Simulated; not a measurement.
# LiB2C2 (P-3m1): comparison of norm-conserving and PAW potentials, by script

Do two kinds of potentials agree on LiB2C2 (P-3m1)? Aim: a comparison of norm-conserving and PAW potentials, for LiB2C2 (P-3m1), run from a script.

Computed with an electronic-structure code through its Python package. The levels of theory stand in the script.

### Step 1. The structure

The structure is trigonal, space group P-3m1 (No. 164). The conventional cell has a = 2.715 Å, b = 2.715 Å, c = 7.118 Å, α = 90.00°, β = 90.00°, γ = 120.00°. Li (site symmetry -3m) is surrounded by 6 C at 2.33 Å and 6 B at 2.37 Å. B (site symmetry 3m) has 3 C at 1.57 Å and 3 Li at 2.37 Å in its first shell of neighbours. C (site symmetry 3m) has 3 B at 1.57 Å and 3 Li at 2.33 Å in its first shell of neighbours.

No structure file is read: the coordinates are typed or built in the script.

### Step 2. The script

The input, nc_paw.py:

```python
import dft as az
import numpy as np


def count_gap(report):
    # lowest empty less highest filled band, counting bands; zero where they overlap
    return max(report.get("gap_by_band_count_ev") or 0.0, 0.0)

system = (
    az.Lattice.from_parameters(2.714644, 2.714644, 7.118053, alpha=90.0, beta=90.0, gamma=120.0)
    .atom("Li", [0.0, 0.0, 0.5])
    .atom("B", [1 / 3, 2 / 3, 0.749813])
    .atom("B", [2 / 3, 1 / 3, 0.250187])
    .atom("C", [1 / 3, 2 / 3, 0.258219])
    .atom("C", [2 / 3, 1 / 3, 0.741781])
)

job = (
    system.calculation()
    .functional("pbe", dispersion="d3bjatm")
    .kpoints(9, 9, 3)
    .occupations("gaussian")
    .stress()
    .forces()
    .band_table()
)
variants = {
    "PAW": job.pseudopotentials("paw"),
    "norm-conserving": job.pseudopotentials("nc"),
}
rows = []
for label, variant in variants.items():
    r = variant.run(threads=1).report
    levels = np.array(r["eigenvalues_ev"][0]) - r["fermi_energy_ev"]
    print(label, "levels at the first k-point near E_F:", np.round(levels[np.abs(levels) < 5], 3))
    rows.append((label, r["n_electrons"], np.trace(r["stress_gpa"]) / 3, float(np.abs(r["forces_ev_ang"]).max()), count_gap(r)))
print("     treatment  electrons in bands           P GPa  max force component eV/A  gap by band count eV")
for row in rows:
    print(f"{str(row[0]):>14s}  {row[1]:18.1f}  {row[2]:14.3f}  {row[3]:24.4f}  {row[4]:20.3f}")
```

### Step 3. The input behind the calls

The package turns the script's settings into the engine's input (first run):

```yaml
crystal:
  lattice:
    a: 2.714644
    b: 2.714644
    c: 7.118053
    alpha: 90.0
    beta: 90.0
    gamma: 120.0
  atoms:
    - { symbol: Li, position: [0.0, 0.0, 0.5] }
    - { symbol: B, position: [0.3333333333333333, 0.6666666666666666, 0.749813] }
    - { symbol: B, position: [0.6666666666666666, 0.3333333333333333, 0.250187] }
    - { symbol: C, position: [0.3333333333333333, 0.6666666666666666, 0.258219] }
    - { symbol: C, position: [0.6666666666666666, 0.3333333333333333, 0.741781] }
kpoints:
  mp_grid:
    grid: [9, 9, 3]
hamiltonian:
  xc: pbe
  dispersion: d3bjatm
  pseudopotentials:
    kind: paw
scf:
  occupations:
    method: gaussian
output:
  forces: true
  stress: true
  eigenvalues: true
```

### Step 4. Running it

Launch:

```sh
python nc_paw.py
```

Standard output:

```text
DeckWarning: basis.ecutwfc = 420 eV, auto-derived from the records' recommended cutoffs: set by Li (normal level)
PAW levels at the first k-point near E_F: [-3.292  0.51   0.51   0.58   0.58 ]
DeckWarning: basis.ecutwfc = 1116 eV, auto-derived from the records' recommended cutoffs: set by B (normal level)
norm-conserving levels at the first k-point near E_F: [-3.289  0.507  0.507  0.576  0.576]
     treatment  electrons in bands           P GPa  max force component eV/A  gap by band count eV
           PAW                17.0          -3.171                    0.0119                 0.000
norm-conserving                17.0          -3.201                    0.0131                 0.000
```

(Warnings from the package without file and line.)

It took 8.1 s on 1 thread of Arm Neoverse V2, shared host; peak memory 0.45 GiB.

### Step 5. Inputs of later runs

The engine's inputs for the other runs:

Run 2, against run 1:

```diff
@@ -22 +22 @@
-    kind: paw
+    kind: nc
```

### Step 6. Run by run

From the records of these 2 runs:

```csv
run,potentials,energy (eV/atom),pressure (GPa),SCF cycles,CPU time (s)
1,paw,-203.8456,-3.17,6,1.9
2,nc,-137.5750,-3.20,9,5.7
```

Energies are free energies F = E - TS of the smeared occupations. Totals hang on method, basis and potentials, so only like runs compare.

### Step 7. Summary of results

```
              quantity     value
         runs compared         2
difference in pressure  0.03 GPa
```

**Reading.** PAW gives -3.171 GPa and norm-conserving -3.201 GPa, 0.030 GPa apart. They took 1.9 and 5.7 s of processor time. Notes:
- The mesh is modest for a metal, so energies can be off by several to tens of meV an atom and pressures by half a GPa or more; differences at equal mesh fare better.
- This cell is a computed structure, which may not be the phase found in nature.
- Stress is positive in compression.
